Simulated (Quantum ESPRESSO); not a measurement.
Crystal: Al3Pt.

```
CELL_PARAMETERS angstrom
-1.97106 1.97106 3.95788
1.97106 -1.97106 3.95788
1.97106 1.97106 -3.95788
ATOMIC_POSITIONS crystal
Al 0.75244 0.25342 0.50403
Al 0.25151 0.74246 0.49669
Al 0.49452 0.50914 0.00151
Pt 0.00153 0.99499 0.99777
```

The cell comes from a database or a generator and needn't be the stable form of this composition.

| Quantity | Value |
| --- | --- |
| Program | Quantum ESPRESSO 7.5 |
| Task | relaxation of the atoms |
| Functional | B86bPBE |
| Potentials or basis | PseudoDojo 0.4.1 SR LDA stringent |
| Cutoff | 1034 eV |
| Density cutoff | 4136 eV |
| k mesh | 4 × 4 × 4 |
| Occupations | fermi-dirac, width 0.136 eV |
| Spin | no spin polarisation |

At the start: volume 15.38 Å³/atom.

Q: Where does the relaxation end?

A: Over 9 steps the energy falls by 2.4 meV/atom; space group I4/mmm (No. 139, to 0.05 Å).

The path:
| step | energy change (eV) | largest force (eV/Å) |
| --- | --- | --- |
| 1 | 0.0000 | 0.2395 |
| 2 | -0.0023 | 0.2108 |
| 3 | -0.0043 | 0.1795 |
| 4 | -0.0068 | 0.1327 |
| 5 | -0.0089 | 0.0637 |
| 6 | -0.0093 | 0.0282 |
| 7 | -0.0094 | 0.0243 |
| 8 | -0.0094 | 0.0186 |
| 9 | -0.0094 | 0.0099 |

Final structure:
```cif
data_structure
_symmetry_space_group_name_H-M 'P 1'
_symmetry_Int_Tables_number 1
_cell_length_a 4.8410
_cell_length_b 4.8410
_cell_length_c 4.8410
_cell_angle_alpha 131.947
_cell_angle_beta 131.947
_cell_angle_gamma 70.313
_cell_volume 61.51
loop_
_atom_site_label
_atom_site_type_symbol
_atom_site_fract_x
_atom_site_fract_y
_atom_site_fract_z
_atom_site_occupancy
Al1 Al 0.75031 0.25024 0.50019 1
Al2 Al 0.24995 0.75046 0.50058 1
Al3 Al 0.49997 0.50013 0.00009 1
Pt1 Pt 0.99977 0.99917 0.99914 1
```

Caveat: the k mesh is coarse (spacing up to 0.56 Å⁻¹), so the values aren't converged; the potentials were made for another functional, which shifts forces and pressure.

Timing: the B86bPBE relaxation behind this (4 atoms in its input) took 4.9 min on one thread of Intel Xeon 6975P-C (Granite Rapids). The command was `OMP_NUM_THREADS=1 pw.x -in pw.in > pw.out`. The host was shared with other jobs, which can slow a run.
